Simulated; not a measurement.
# ZrCu2P2 (P-3m1): convergence with ecutrho ratio

Aim: find how far ecutrho ratio must go before the results for ZrCu2P2 settle, at r2SCAN. This setting moves, with any that are tied to it; all else stays.

Program: an electronic-structure code. These are calculated values, not measurements. Logs are shortened: lines on timing, memory, paths and dates and some standing lists are left out, and cuts for length are marked.

### Step 1. The crystal as given

Symmetry: P-3m1, No. 164, trigonal system. The conventional cell has a = 3.797 Å, b = 3.797 Å, c = 6.153 Å, α = 90.00°, β = 90.00°, γ = 120.00°. Zr (site symmetry -3m) is surrounded by 6 P at 2.69 Å. Cu (site symmetry 3m) has 4 P at 2.29 to 2.38 Å as nearest neighbours. Around P (site symmetry 3m) lie 4 Cu at 2.29 to 2.38 Å.

The cell comes from a database or a generator and needn't be the stable form of this composition.

### Step 2. With ecutrho ratio 4

File input.yaml:

```yaml
crystal:
  lattice:
    - [3.7971539371, 0.0, 0.0]
    - [-1.8985769686, 3.2884317716, 0.0]
    - [0.0, 0.0, 6.15259226]
  atoms:
    - { symbol: Zr, position: [0.0, 0.0, 0.0] }
    - { symbol: Cu, position: [0.3333333333, 0.6666666667, 0.63888812] }
    - { symbol: Cu, position: [0.6666666667, 0.3333333333, 0.36111188] }
    - { symbol: P, position: [0.3333333333, 0.6666666667, 0.25217355] }
    - { symbol: P, position: [0.6666666667, 0.3333333333, 0.74782645] }
hamiltonian:
  xc: r2scan
  pseudopotentials: { kind: nc, accuracy: standard }
kpoints:
  mp_grid: { grid: [7, 7, 4] }
scf:
  occupations: { method: fermi_dirac, width: 0.05 }
output:
  forces: true
  stress: true
  eigenvalues: true
basis:
  ecutrho_ratio: 4
```

Potentials or basis: PseudoDojo standard (PBE files).

Run with:

```sh
dft run input.yaml --threads 2 --pin off --max-ram 5632MiB --backend cpu --events-out ev --progress --plain --runs-dir out
```

Log:

```text
Warning: hamiltonian.xc reads the kinetic-energy density τ on the library's norm-conserving files, and those of Zr, Cu, P were made for PBE. This build holds files of Zr, Cu, P that were made for r²SCAN, which a deck under this functional can read where it names no table (hamiltonian.pseudopotentials.accuracy or source), types no xc_functional and has no exact exchange, max_exx_coeff or level of output.embedding that keeps them out. To compare such runs, type hamiltonian.pseudopotentials: {kind: paw, frozen_core: stored} on both or, where PAW refuses one, {kind: nc, accuracy: standard}
Warning: RAYON_NUM_THREADS=2 ignored (pool sized by the plan → 2); use --threads N
Engine: dft, aarch64-unknown-linux-gnu
Pseudopotentials: kind: nc
Pseudopotential: Zr, nc, valence charge 12, recommended cutoff 897.975746 eV (normal), Zr.nc.paw (PseudoDojo's, or run here from an input of PseudoDojo's; its table is named by hamiltonian.pseudopotentials.accuracy)
Pseudopotential: Cu, nc, valence charge 19, recommended cutoff 1251.723767 eV (normal), Cu.nc.paw (PseudoDojo's, or run here from an input of PseudoDojo's; its table is named by hamiltonian.pseudopotentials.accuracy)
Pseudopotential: P, nc, valence charge 5, recommended cutoff 598.650497 eV (normal), P.nc.paw (PseudoDojo's, or run here from an input of PseudoDojo's; its table is named by hamiltonian.pseudopotentials.accuracy)
Functional definition: r2SCAN
  parameter k0 = 0.174
  parameter k1 = 0.065
  parameter a1 = 4.9479
  exchange = r2scan_x(k0 = k0, k1 = k1, a1 = a1)
  correlation = r2scan_c
Crystal: 5 atoms, lattice volume = 76.825 Å³
Basis set: ecut = 1251.723767 eV, 7631 PW (Γ), exchange–correlation on 180×180×288 points (64 copies of the dense FFT grid, shifted against one another)
Bands: 36, of which v1, the nominal top of the filled ones, is band 30 counted from 1 (29 counted from 0)
Symmetry: 12 space group operations
Space group: P-3m1 (ITA 164), of the structure as read, at distance tolerance 4.3e-5 Å
k-points: 28 of 196
Non-local potential: Zr, projectors of the file, l = 0: 2, l = 1: 2, l = 2: 2
Non-local potential: Cu, projectors of the file, l = 0: 2, l = 1: 2, l = 2: 2
Non-local potential: P, projectors of the file, l = 0: 2, l = 1: 2, l = 2: 2
Initial density: superposition of atomic densities (chi_scale 0.1, normalization cell, long waves kept (reshape's long-wave potential 0.07 eV rms))
Initial wavefunctions: pseudopotential atomic-orbital guess
Functional: x = r2scan, c = r2scan; τ floored in thin density (d = 2e-4 eV/Å³)
SCF iter   1: F=—  HF=-12153.433821 eV  |F-HF|=—  |Δ(HF+E_count)|=         —  Δρ=3.45e-1  dr2=1.47e2  dr2_τ=2.50e2  ethr=3.10e-3  ⟨swp⟩=7.0  Hψ=4451  notcnv=0
preconditioner: auto → Kerker (q_TF=auto, 2.618 Å⁻¹)  [metal: Δε(μ)=0.018 eV  Ē_g=5.907 eV  σ=0.050 eV  W_gap=0.09  n_scr=22 (ndim 8)  ℏωp=25.4 eV  f_vac=0.000  D(μ)=4.62/eV (n_scr^D=36)]
SCF iter   2: F=—  HF=-12151.950981 eV  |F-HF|=—  |Δ(HF+E_count)|=    1.48e0  Δρ=2.46e-1  dr2=2.91e1  dr2_τ=6.36e2  ethr=3.10e-3  ⟨swp⟩=4.5  Hψ=3010  notcnv=0  defer=1
preconditioner: auto → Resta (q_TF=auto, 2.618 Å⁻¹)  ε∞=5.7  [insulator: Δε(μ)=0.124 eV  Ē_g=12.707 eV  σ=0.050 eV  W_gap=0.51  n_scr=22 (ndim 8)  ℏωp=27.5 eV  f_vac=0.000  D(μ)=0.23/eV (n_scr^D=0)  ε∞_Penn≈5.7]
SCF iter   3: F=—  HF=-12146.085676 eV  |F-HF|=—  |Δ(HF+E_count)|=    5.87e0  Δρ=9.71e-2  dr2=5.74e0  dr2_τ=9.92e0  ethr=3.10e-3  ⟨swp⟩=3.0  Hψ=2351  notcnv=0  defer=27
SCF iter   4: F=—  HF=-12145.040325 eV  |F-HF|=—  |Δ(HF+E_count)|=    1.05e0  Δρ=1.09e-2  dr2=7.39e-2  dr2_τ=5.42e-2  ethr=3.10e-3  ⟨swp⟩=4.0  Hψ=2302  notcnv=0  defer=25
SCF iter   5: F=—  HF=-12145.053201 eV  |F-HF|=—  |Δ(HF+E_count)|=   1.29e-2  Δρ=3.72e-3  dr2=2.16e-2  dr2_τ=2.36e-2  ethr=1.23e-4  ⟨swp⟩=3.4  Hψ=2045  notcnv=0  defer=18
SCF iter   6: F=—  HF=-12145.052674 eV  |F-HF|=—  |Δ(HF+E_count)|=   5.27e-4  Δρ=3.07e-3  dr2=7.31e-3  dr2_τ=1.98e-2  ethr=3.61e-5  ⟨swp⟩=1.5  Hψ=1082  notcnv=0  defer=18
SCF iter   7: F=—  HF=-12145.051573 eV  |F-HF|=—  |Δ(HF+E_count)|=   1.10e-3  Δρ=7.12e-4  dr2=7.20e-4  dr2_τ=9.18e-4  ethr=1.22e-5  ⟨swp⟩=2.4  Hψ=1345  notcnv=0  defer=18
SCF iter   8: F=—  HF=-12145.051516 eV  |F-HF|=—  |Δ(HF+E_count)|=   5.65e-5  Δρ=1.03e-4  dr2=5.22e-6  dr2_τ=2.90e-5  ethr=1.20e-6  ⟨swp⟩=2.2  Hψ=1387  notcnv=0  defer=18
SCF iter   9: F=—  HF=-12145.051444 eV  |F-HF|=—  |Δ(HF+E_count)|=   7.16e-5  Δρ=6.61e-5  dr2=2.94e-6  dr2_τ=1.23e-5  ethr=8.71e-9  ⟨swp⟩=3.0  Hψ=2014  notcnv=0  defer=18
SCF iter  10: F=—  HF=-12145.051444 eV  |F-HF|=—  |Δ(HF+E_count)|=   4.47e-7  Δρ=3.30e-6  dr2=4.77e-9  dr2_τ=1.20e-7  ethr=1.67e-10  ⟨swp⟩=11.2  Hψ=6040  notcnv=0
SCF iter  11: F=-12145.051444 eV  HF=-12145.051444 eV  |F-HF|=1.06e-10  |Δ(HF+E_count)|=  3.47e-10  Δρ=7.03e-7  dr2=3.20e-10  dr2_τ=2.64e-10  ethr=7.95e-12  ⟨swp⟩=4.0  Hψ=2895  notcnv=0
SCF 1 converged in 11 iterations: F = -12145.051444 eV  dr2 = 3.20e-10
SCF converged after 11 iterations
Free energy (F): -12145.051444 eV
Harris-Foulkes:  -12145.051444 eV  (|F-HF|=1.06e-10)
Internal energy: -12145.045323 eV  (E = F + TS)
E sigma→0 (E₀):  -12145.048384 eV
Entropy (-TS):   -0.006121 eV (-1.224 meV/atom)
Fermi energy:    14.063928 eV
--- Per-component energies (eV) ---
  E_band       = -970.718012
  E_kinetic    = 5290.214990
  E_local      = -11996.167316  (includes V_loc(G=0)·N_el)
  E_nonlocal   = -1622.194658
  E_hartree    = 4562.380261
  E_xc         = -1728.893731
  E_vxc        = -1907.522707  (∫ρ·V_xc dr)
  E_vtau       = 140.189568  (kinetic-family band-sum trace: ∫τ·v_τ [+ j·A + Jᵃ·Aᵃ] dr)
  E_ewald      = -6650.384869
  E_smearing   = -0.006121  (= −TS)
  E_closure    = -0.000000  (closes the sum)
  Σ components = -12145.051444   (vs F -12145.051444, Δ=0.00e0)
--- Forces (eV/Å), atoms counted from 1 ---
  atom   1  Zr    -0.00000000     0.00000000     0.00000000
  atom   2  Cu    -0.00000000    -0.00000000     0.02159836
  atom   3  Cu     0.00000000     0.00000000    -0.02159836
  atom   4  P     -0.00000000    -0.00000000     0.02135114
  atom   5  P      0.00000000     0.00000000    -0.02135114
  max |Σ_I F_I| component: 7.40e-17 eV/Å
--- Stress (GPa, compression-positive) ---
       -0.306353      -0.000000      -0.000000
        0.000000      -0.306353       0.000000
       -0.000000       0.000000       0.078631
  P = ⅓ Tr σ = -0.1780 GPa (-1.780 kbar)
--- Band table (eV; the first three rows and the last of 28) ---
  k-point 0: bands = ["-104.4147", "-104.4127", "-59.7036", "-59.7036", "-59.6956", "-59.6956", "-59.6934", "-59.6835", "-37.6763", "-15.0229", "-14.8912", "-14.8912", "0.0950", "2.0536", "6.8774", "8.6739", "8.6739", "8.8076", "8.8076", "9.2895", "9.7763", "9.7763", "10.4606", "10.6072", "10.6072", "12.0372", "12.0372", "14.2029", "14.3120", "14.3409", "14.3409", "14.7234", "14.7234", "16.6934", "16.7552", "16.7552"]
  k-point 1: bands = ["-104.4147", "-104.4127", "-59.7036", "-59.7036", "-59.6956", "-59.6956", "-59.6934", "-59.6835", "-37.6763", "-15.0233", "-14.8912", "-14.8912", "0.3102", "1.6591", "7.2675", "8.5231", "8.5231", "8.9562", "8.9562", "9.3686", "9.8785", "9.8785", "10.4432", "10.5248", "10.5248", "12.0516", "12.0516", "12.8780", "14.1623", "14.1623", "14.5732", "14.5732", "15.2229", "16.6516", "17.3460", "17.3460"]
  k-point 2: bands = ["-104.4147", "-104.4128", "-59.7036", "-59.7036", "-59.6956", "-59.6956", "-59.6934", "-59.6835", "-37.6763", "-15.0237", "-14.8912", "-14.8912", "0.8346", "0.9766", "7.6665", "8.4415", "8.4415", "9.0381", "9.0381", "9.4694", "9.9977", "9.9977", "10.4273", "10.4273", "10.4487", "12.0667", "12.0667", "12.1215", "13.9606", "13.9606", "14.4966", "14.4966", "15.4604", "16.7934", "18.2094", "18.2094"]
  k-point 27: bands = ["-104.4139", "-104.4135", "-59.7050", "-59.7030", "-59.7018", "-59.6948", "-59.6867", "-59.6854", "-37.6630", "-15.0381", "-14.9904", "-14.9786", "1.9799", "2.2604", "7.2538", "7.3115", "8.3714", "9.0216", "9.0242", "9.2332", "9.7902", "9.8832", "10.0727", "10.2672", "10.2912", "10.6162", "10.7471", "11.8276", "12.0148", "12.3696", "15.0601", "15.1667", "16.1183", "17.0110", "18.1864", "19.2614"]
```

It took 25 s on 2 threads of Arm Neoverse V1, shared host; peak memory 0.98 GiB.

What came out:

```yaml
Free_energy: -12145.0514 eV
Pressure: -0.2 GPa
Largest_force: 0.022 eV/Å
Band_gap_on_the_k_mesh: none (metal or under the smearing width)
```

### Step 3. With ecutrho ratio 5

Changes to input.yaml since step 2:

```diff
@@ -23,2 +23,2 @@
 basis:
-  ecutrho_ratio: 4
+  ecutrho_ratio: 5
```

Potentials or basis: PseudoDojo standard (PBE files).

Run with:

```sh
dft run input.yaml --threads 2 --pin off --max-ram 5632MiB --backend cpu --events-out ev --progress --plain --runs-dir out
```

Wall time 26 s (2 threads of Arm Neoverse V1, shared host); peak memory 1.2 GiB.

Results:

* Free energy: -12145.0514 eV
* Pressure: -0.2 GPa
* Largest force: 0.022 eV/Å
* Band gap on the k mesh: none (metal or under the smearing width)

### Step 4. With ecutrho ratio 6

Changes to input.yaml since step 3:

```diff
@@ -23,2 +23,2 @@
 basis:
-  ecutrho_ratio: 5
+  ecutrho_ratio: 6
```

Run with:

```sh
dft run input.yaml --threads 2 --pin off --max-ram 5632MiB --backend cpu --events-out ev --progress --plain --runs-dir out
```

It took 27 s on 2 threads of Arm Neoverse V1, shared host; peak memory 1.4 GiB.

What came out:

```yaml
Free_energy: -12145.0514 eV
Pressure: -0.2 GPa
Largest_force: 0.022 eV/Å
Band_gap_on_the_k_mesh: none (metal or under the smearing width)
```

### Step 5. With ecutrho ratio 8

Changes to input.yaml since step 4:

```diff
@@ -23,2 +23,2 @@
 basis:
-  ecutrho_ratio: 6
+  ecutrho_ratio: 8
```

Run with:

```sh
dft run input.yaml --threads 2 --pin off --max-ram 5632MiB --backend cpu --events-out ev --progress --plain --runs-dir out
```

It took 32 s on 2 threads of Arm Neoverse V1, shared host; peak memory 2.1 GiB.

It converged, with:

```
Free energy            : -12145.0514 eV
Pressure               : -0.2 GPa
Largest force          : 0.022 eV/Å
Band gap on the k mesh : none (metal or under the smearing width)
```

### Step 6. With ecutrho ratio 10

Changes to input.yaml since step 5:

```diff
@@ -23,2 +23,2 @@
 basis:
-  ecutrho_ratio: 8
+  ecutrho_ratio: 10
```

Potentials or basis: PseudoDojo standard (PBE files).

Run with:

```sh
dft run input.yaml --threads 2 --pin off --max-ram 5632MiB --backend cpu --events-out ev --progress --plain --runs-dir out
```

Run time: 37 s. Hardware: 2 threads of Arm Neoverse V1, shared host; peak memory 2.7 GiB.

The run converged. Its results:

```yaml
Free_energy: -12145.0514 eV
Pressure: -0.2 GPa
Largest_force: 0.022 eV/Å
Band_gap_on_the_k_mesh: none (metal or under the smearing width)
```

### Step 7. With ecutrho ratio 12

Changes to input.yaml since step 6:

```diff
@@ -23,2 +23,2 @@
 basis:
-  ecutrho_ratio: 10
+  ecutrho_ratio: 12
```

Run with:

```sh
dft run input.yaml --threads 2 --pin off --max-ram 5632MiB --backend cpu --events-out ev --progress --plain --runs-dir out
```

Wall time 43 s (2 threads of Arm Neoverse V1, shared host); peak memory 3.4 GiB.

The run converged. Its results:

```yaml
Free_energy: -12145.0514 eV
Pressure: -0.2 GPa
Largest_force: 0.022 eV/Å
Band_gap_on_the_k_mesh: none (metal or under the smearing width)
```

### Step 8. Summary

| ecutrho ratio | energy less the tightest run, at zero smearing (meV/atom) | SCF cycles | CPU time (s) | peak memory (GiB) |
| --- | --- | --- | --- | --- |
| 4 | 0.00 | 11 | 49 | 0.98 |
| 5 | 0.00 | 11 | 51 | 1.2 |
| 6 | 0.00 | 11 | 53 | 1.4 |
| 8 | 0.00 | 11 | 62 | 2.1 |
| 10 | 0.00 | 11 | 72 | 2.7 |
| 12 | 0.00 | 12 | 84 | 3.4 |

Against the tightest run, the energy stays within 1 meV/atom from 4 on. The tightest run that finished is the yardstick and may itself not be fully converged.

Caveats: the meta-GGA runs on potentials made for a GGA; the potentials were made for another functional, which shifts forces and pressure.
